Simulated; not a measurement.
# C4H8Br2: single points with varied inputs, part 2 of 2

Gaussian basis; the settings change from run to run. Earlier steps stand in the parts before.

**7. HSE06/def2-SVPD**

Set apart from the defaults: high accuracy.

The input, in.yaml:

```yaml
crystal:
  periodic: [false, false, false]
  atoms:
    - {symbol: C, position_ang: [-0.092909, 0.324338, 1.930690]}
    - {symbol: C, position_ang: [0.313417, -0.303964, 0.619977]}
    - {symbol: Br, position_ang: [2.272297, -0.118049, 0.451685]}
    - {symbol: C, position_ang: [-0.313257, 0.304158, -0.620032]}
    - {symbol: C, position_ang: [0.092762, -0.324580, -1.930632]}
    - {symbol: Br, position_ang: [-2.272198, 0.119044, -0.451643]}
    - {symbol: H, position_ang: [0.107447, 1.397666, 1.924586]}
    - {symbol: H, position_ang: [-1.159670, 0.170896, 2.101408]}
    - {symbol: H, position_ang: [0.460847, -0.123884, 2.755062]}
    - {symbol: H, position_ang: [0.152193, -1.382425, 0.624599]}
    - {symbol: H, position_ang: [-0.151632, 1.382558, -0.624895]}
    - {symbol: H, position_ang: [-0.108348, -1.397768, -1.924409]}
    - {symbol: H, position_ang: [1.159645, -0.171893, -2.101278]}
    - {symbol: H, position_ang: [-0.460603, 0.123914, -2.755118]}
basis:
  gaussian: {orbitals: def2-SVPD}
hamiltonian: {xc: {name: HSE06}}
accuracy: high
output: {forces: true}
```

Run with:

```console
dft run in.yaml --threads 2 --pin off --events-out ev --progress --plain --max-ram 31744MiB --backend cpu
```

The log of the run, cut to the lines that bear on the results:

```text
Functional definition: HSE06
  name "HSE06"
  cite "Heyd, Scuseria & Ernzerhof, J. Chem. Phys. 118, 8207 (2003) doi:10.1063/1.1564060"
  cite "Krukau, Vydrov, Izmaylov & Scuseria, J. Chem. Phys. 125, 224106 (2006) doi:10.1063/1.2404663"
  cite "Heyd & Scuseria, J. Chem. Phys. 120, 7274 (2004) doi:10.1063/1.1668634"
  cite "Ernzerhof & Perdew, J. Chem. Phys. 109, 3313 (1998) doi:10.1063/1.476928"
  cite "Perdew, Burke & Ernzerhof, Phys. Rev. Lett. 77, 3865 (1996) doi:10.1103/PhysRevLett.77.3865"
  parent pbe
[...]
  # The whole range is PBE's own exchange, as in plane waves. The composition of these papers is wPBEh.
[...]
4429 factors; integrals over basis functions are off by at most 5.1e-9 eV
194 factors; integrals over basis functions are off by at most 8.5e-10 eV
[...]
Atom 4 at     0.092762    -0.324580    -1.930632 Å, force    -0.042094     0.059681     0.080121 eV/Å
Atom 5 at    -2.272198     0.119044    -0.451643 Å, force    -0.155543     0.001843     0.007214 eV/Å
Atom 6 at     0.107447     1.397666     1.924586 Å, force     0.039478     0.228307    -0.000724 eV/Å
Atom 7 at    -1.159670     0.170896     2.101408 Å, force    -0.233601    -0.036315     0.040413 eV/Å
Atom 8 at     0.460847    -0.123884     2.755062 Å, force     0.111842    -0.096143     0.181034 eV/Å
Atom 9 at     0.152193    -1.382425     0.624599 Å, force    -0.045740    -0.265762     0.001165 eV/Å
Atom 10 at    -0.151632     1.382558    -0.624895 Å, force     0.045815     0.265703    -0.001070 eV/Å
Atom 11 at    -0.108348    -1.397768    -1.924409 Å, force    -0.039574    -0.228238     0.000772 eV/Å
Atom 12 at     1.159645    -0.171893    -2.101278 Å, force     0.233637     0.036169    -0.040370 eV/Å
Atom 13 at    -0.460603     0.123914    -2.755118 Å, force    -0.111818     0.096169    -0.181070 eV/Å
Dipole moment:     0.000020    -0.000165     0.000002 e Å
```

It took 36 s on 2 threads of AMD EPYC 7R13, shared host; peak memory 2 GiB.

Largest force 0.270 eV/Å, dipole 0.00 D.

**8. CAM-B3LYP/cc-pVTZ**

Options: a grid of angular degree 11, D4 dispersion.

Edit in.yaml of step 7 so:

```diff
@@ -18,5 +18,4 @@
 basis:
-  gaussian: {orbitals: def2-SVPD}
-hamiltonian: {xc: {name: HSE06}}
-accuracy: high
+  gaussian: {orbitals: cc-pVTZ, final_grid: {core_spheres: 5, valence_spheres: 4, degree: 11}}
+hamiltonian: {xc: {name: CAM-B3LYP}, dispersion: d4}
 output: {forces: true}
```

Run with:

```console
dft run in.yaml --threads 2 --pin off --events-out ev --progress --plain --max-ram 31744MiB --backend cuda --devices 0, --max-vram 18GiB
```

The log of the run, cut to the lines that bear on the results:

```text
Functional definition: CAM-B3LYP
  name "CAM-B3LYP"
  cite "Yanai, Tew & Handy, Chem. Phys. Lett. 393, 51 (2004) doi:10.1016/j.cplett.2004.06.011"
  cite "Iikura, Tsuneda, Yanai & Hirao, J. Chem. Phys. 115, 3540 (2001) doi:10.1063/1.1383587"
  cite "Becke, Phys. Rev. A 38, 3098 (1988) doi:10.1103/PhysRevA.38.3098"
  cite "Lee, Yang & Parr, Phys. Rev. B 37, 785 (1988) doi:10.1103/PhysRevB.37.785"
  cite "Vosko, Wilk & Nusair, Can. J. Phys. 58, 1200 (1980) doi:10.1139/p80-159"
[...]
  # Exact exchange under (alpha + beta erf(omega r))/r, Becke's under what is left of 1/r.
[...]
1944 factors; their error is unknown
427 factors; integrals over basis functions are off by at most 2.1e-5 eV
[...]
mean field -144380.06454404 eV, -5305.8695076709 hartree, gradient 4.6e-5 eV, S^2 0.000000; 0 other end points of the search recorded, 0 dependent functions left out
[...]
Atom 4 at     0.092762    -0.324580    -1.930632 Å, force     0.057716    -0.101612    -0.161088 eV/Å
Atom 5 at    -2.272198     0.119044    -0.451643 Å, force    -0.129354    -0.056751     0.001354 eV/Å
Atom 6 at     0.107447     1.397666     1.924586 Å, force     0.033277    -0.119532    -0.024484 eV/Å
Atom 7 at    -1.159670     0.170896     2.101408 Å, force     0.058978     0.058813     0.017533 eV/Å
Atom 8 at     0.460847    -0.123884     2.755062 Å, force    -0.083521    -0.022368    -0.088559 eV/Å
Atom 9 at     0.152193    -1.382425     0.624599 Å, force     0.069308     0.129421     0.071936 eV/Å
Atom 10 at    -0.151632     1.382558    -0.624895 Å, force    -0.068920    -0.129269    -0.071765 eV/Å
Atom 11 at    -0.108348    -1.397768    -1.924409 Å, force    -0.033195     0.119820     0.024410 eV/Å
Atom 12 at     1.159645    -0.171893    -2.101278 Å, force    -0.058695    -0.058521    -0.017911 eV/Å
Atom 13 at    -0.460603     0.123914    -2.755118 Å, force     0.083459     0.022316     0.088549 eV/Å
Dipole moment:     0.000025    -0.000163    -0.000006 e Å
```

It took 3.5 s on 1 × H100 (card shared with other runs) with 2 threads of AMD EPYC 7R13, shared host; peak host memory 1 GiB.

Largest force 0.316 eV/Å, dipole 0.00 D.

**9. rPW86-PBE/cc-pVTZ-DK**

Options: the search for lower states set to full.

Edit in.yaml of step 8 so:

```diff
@@ -18,4 +18,5 @@
 basis:
-  gaussian: {orbitals: cc-pVTZ, final_grid: {core_spheres: 5, valence_spheres: 4, degree: 11}}
-hamiltonian: {xc: {name: CAM-B3LYP}, dispersion: d4}
+  gaussian: {orbitals: cc-pVTZ-DK}
+hamiltonian: {xc: {name: rPW86-PBE}}
+scf: {lower_state_search: full}
 output: {forces: true}
```

The command is unchanged.

The log of the run, cut to the lines that bear on the results:

```text
Functional definition: rPW86-PBE
  name "rPW86-PBE"
  cite "Murray, Lee & Langreth, J. Chem. Theory Comput. 5, 2754 (2009) doi:10.1021/ct900365q"
  cite "Perdew, Burke & Ernzerhof, Phys. Rev. Lett. 77, 3865 (1996) doi:10.1103/PhysRevLett.77.3865"
  parent pbe
[...]
1894 factors; their error is unknown
[...]
mean field -146185.91509128 eV, -5372.2332912323 hartree, gradient 3.2e-5 eV, S^2 0.000000; 0 other end points of the search recorded, 0 dependent functions left out
[...]
reference -146185.91520631 eV, -5372.2332954595 hartree; 51, 51 occupied and 267, 267 virtual orbitals, 1894 factors
Total energy: -146185.91520631 eV, -5372.2332954595 hartree
Relativity: scalar
Atom 0 at    -0.092909     0.324338     1.930690 Å, force    -0.055340     0.061907     0.251451 eV/Å
Atom 1 at     0.313417    -0.303964     0.619977 Å, force    -0.383483    -0.199001     0.034749 eV/Å
[...]
Atom 4 at     0.092762    -0.324580    -1.930632 Å, force     0.055378    -0.061940    -0.251608 eV/Å
Atom 5 at    -2.272198     0.119044    -0.451643 Å, force    -0.811220    -0.041677     0.025315 eV/Å
Atom 6 at     0.107447     1.397666     1.924586 Å, force     0.008911     0.101617     0.021987 eV/Å
Atom 7 at    -1.159670     0.170896     2.101408 Å, force    -0.091831    -0.001819     0.051045 eV/Å
Atom 8 at     0.460847    -0.123884     2.755062 Å, force     0.030408    -0.023422     0.099295 eV/Å
Atom 9 at     0.152193    -1.382425     0.624599 Å, force    -0.015472    -0.080669     0.006773 eV/Å
Atom 10 at    -0.151632     1.382558    -0.624895 Å, force     0.015447     0.080594    -0.006627 eV/Å
Atom 11 at    -0.108348    -1.397768    -1.924409 Å, force    -0.008903    -0.101564    -0.021943 eV/Å
Atom 12 at     1.159645    -0.171893    -2.101278 Å, force     0.091845     0.001771    -0.051012 eV/Å
Atom 13 at    -0.460603     0.123914    -2.755118 Å, force    -0.030438     0.023399    -0.099308 eV/Å
Dipole moment:     0.000023    -0.000152     0.000006 e Å
```

Wall time 4.1 s (1 × H100 (card shared with other runs) with 2 threads of AMD EPYC 7R13, shared host); peak host memory 0.93 GiB.

Largest force 0.813 eV/Å, dipole 0.00 D.

**10. CAM-B3LYP/def2-TZVP**

Options: coordinates scaled by 0.92, a point charge of 1.00 e beside it, D3(BJ) dispersion.

The input, in.yaml:

```yaml
crystal:
  periodic: [false, false, false]
  atoms:
    - {symbol: C, position_ang: [-0.085477, 0.298391, 1.776235]}
    - {symbol: C, position_ang: [0.288343, -0.279647, 0.570379]}
    - {symbol: Br, position_ang: [2.090513, -0.108605, 0.415550]}
    - {symbol: C, position_ang: [-0.288196, 0.279825, -0.570430]}
    - {symbol: C, position_ang: [0.085341, -0.298614, -1.776182]}
    - {symbol: Br, position_ang: [-2.090422, 0.109520, -0.415511]}
    - {symbol: H, position_ang: [0.098851, 1.285853, 1.770619]}
    - {symbol: H, position_ang: [-1.066897, 0.157224, 1.933295]}
    - {symbol: H, position_ang: [0.423980, -0.113974, 2.534657]}
    - {symbol: H, position_ang: [0.140017, -1.271831, 0.574631]}
    - {symbol: H, position_ang: [-0.139502, 1.271954, -0.574904]}
    - {symbol: H, position_ang: [-0.099680, -1.285946, -1.770456]}
    - {symbol: H, position_ang: [1.066873, -0.158142, -1.933176]}
    - {symbol: H, position_ang: [-0.423755, 0.114001, -2.534709]}
basis:
  gaussian: {orbitals: def2-TZVP, point_charges: [{charge: 1.00, position_ang: [6.389, -0.396, 0.511]}]}
hamiltonian: {xc: {name: CAM-B3LYP}, dispersion: d3bj}
output: {forces: true}
```

Run with:

```console
dft run in.yaml --threads 2 --pin off --events-out ev --progress --plain --max-ram 31744MiB --backend cpu
```

The log of the run, cut to the lines that bear on the results:

```text
Functional definition: CAM-B3LYP
  name "CAM-B3LYP"
  cite "Yanai, Tew & Handy, Chem. Phys. Lett. 393, 51 (2004) doi:10.1016/j.cplett.2004.06.011"
  cite "Iikura, Tsuneda, Yanai & Hirao, J. Chem. Phys. 115, 3540 (2001) doi:10.1063/1.1383587"
  cite "Becke, Phys. Rev. A 38, 3098 (1988) doi:10.1103/PhysRevA.38.3098"
  cite "Lee, Yang & Parr, Phys. Rev. B 37, 785 (1988) doi:10.1103/PhysRevB.37.785"
  cite "Vosko, Wilk & Nusair, Can. J. Phys. 58, 1200 (1980) doi:10.1139/p80-159"
[...]
  # Exact exchange under (alpha + beta erf(omega r))/r, Becke's under what is left of 1/r.
[...]
1898 factors; their error is unknown
442 factors; integrals over basis functions are off by at most 8.6e-6 eV
[...]
mean field -144374.92578768 eV, -5305.6806618577 hartree, gradient 2.3e-5 eV, S^2 0.000000; 0 other end points of the search recorded, 0 dependent functions left out
[...]
Atom 4 at     0.085341    -0.298614    -1.776182 Å, force     0.598666    -0.274286    -1.190415 eV/Å
Atom 5 at    -2.090422     0.109520    -0.415511 Å, force    -4.258428    -0.243256     0.186582 eV/Å
Atom 6 at     0.098851     1.285853     1.770619 Å, force     0.603740     3.700867     0.112456 eV/Å
Atom 7 at    -1.066897     0.157224     1.933295 Å, force    -3.503764    -0.434160     0.799543 eV/Å
Atom 8 at     0.423980    -0.113974     2.534657 Å, force     1.761356    -1.438738     2.998674 eV/Å
Atom 9 at     0.140017    -1.271831     0.574631 Å, force    -0.710356    -3.740652     0.033690 eV/Å
Atom 10 at    -0.139502     1.271954    -0.574904 Å, force     0.776757     3.751746    -0.042595 eV/Å
Atom 11 at    -0.099680    -1.285946    -1.770456 Å, force    -0.657705    -3.693246    -0.122235 eV/Å
Atom 12 at     1.066873    -0.158142    -1.933176 Å, force     3.553212     0.429309    -0.876631 eV/Å
Atom 13 at    -0.423755     0.114001    -2.534709 Å, force    -1.775611     1.419214    -2.961141 eV/Å
Dipole moment:    -0.416320     0.022979    -0.026568 e Å
```

Wall time 16 s (2 threads of AMD EPYC 7R13, shared host); peak memory 1.4 GiB.

Largest force 4.736 eV/Å, dipole 2.01 D.

**11. The runs in one table**

| level | charge | multiplicity | geometry | functions | energy (eV) | time |
| --- | --- | --- | --- | --- | --- | --- |
| r2SCAN0/aug-pcseg-2 | 0 | 1 | shaken | 486 | -144371.004 | 3.4 s |
| rPW86-PBE/def2-mTZVPP | 0 | 1 | relaxed | 188 | -144428.399 | 9.5 s |
| PBE0-DH/pcseg-2 | 0 | 1 | relaxed | 318 | -144349.120 | 3.4 s |
| SPW92/def2-TZVP | 0 | 3 | relaxed | 268 | -144133.789 | 31 s |
| PBE/6-31G* | 0 | 1 | relaxed | 146 | -144328.871 | 3 s |
| HSE06/def2-SVPD | 0 | 1 | relaxed | 226 | -144330.773 | 36 s |
| CAM-B3LYP/cc-pVTZ | 0 | 1 | relaxed | 318 | -144380.407 | 3.5 s |
| rPW86-PBE/cc-pVTZ-DK | 0 | 1 | relaxed | 318 | -146185.915 | 4.1 s |
| CAM-B3LYP/def2-TZVP | 0 | 1 | scaled, point charge | 268 | -144375.297 | 16 s |

**12. What came out**

What follows sums up all 2 parts.

```
                                         quantity                  value
                                             runs                      9
                                         quickest        PBE/6-31G*, 3 s
                                          slowest  HSE06/def2-SVPD, 36 s
spread of total energies, same state and geometry              1857.0 eV
                  dipole, same state and geometry         0.00 to 0.00 D
```

**Reading.** HSE06/def2-SVPD took 12 times as long as PBE/6-31G*. The jobs differ in tasks and options as well as level. Total energies at one charge and spin differ by 1857 eV between levels, so only differences within one level mean anything. Some of these runs are scalar-relativistic and others not, which shifts the totals of all-electron atoms past neon by several eV an atom and more; core potentials, where a basis has them, take the core out of the total altogether. At the PBE0-D4/def2-TZVP geometry and in the same state, the sound runs without point charges leave forces up to 0.97 eV/Å (rPW86-PBE/def2-mTZVPP).
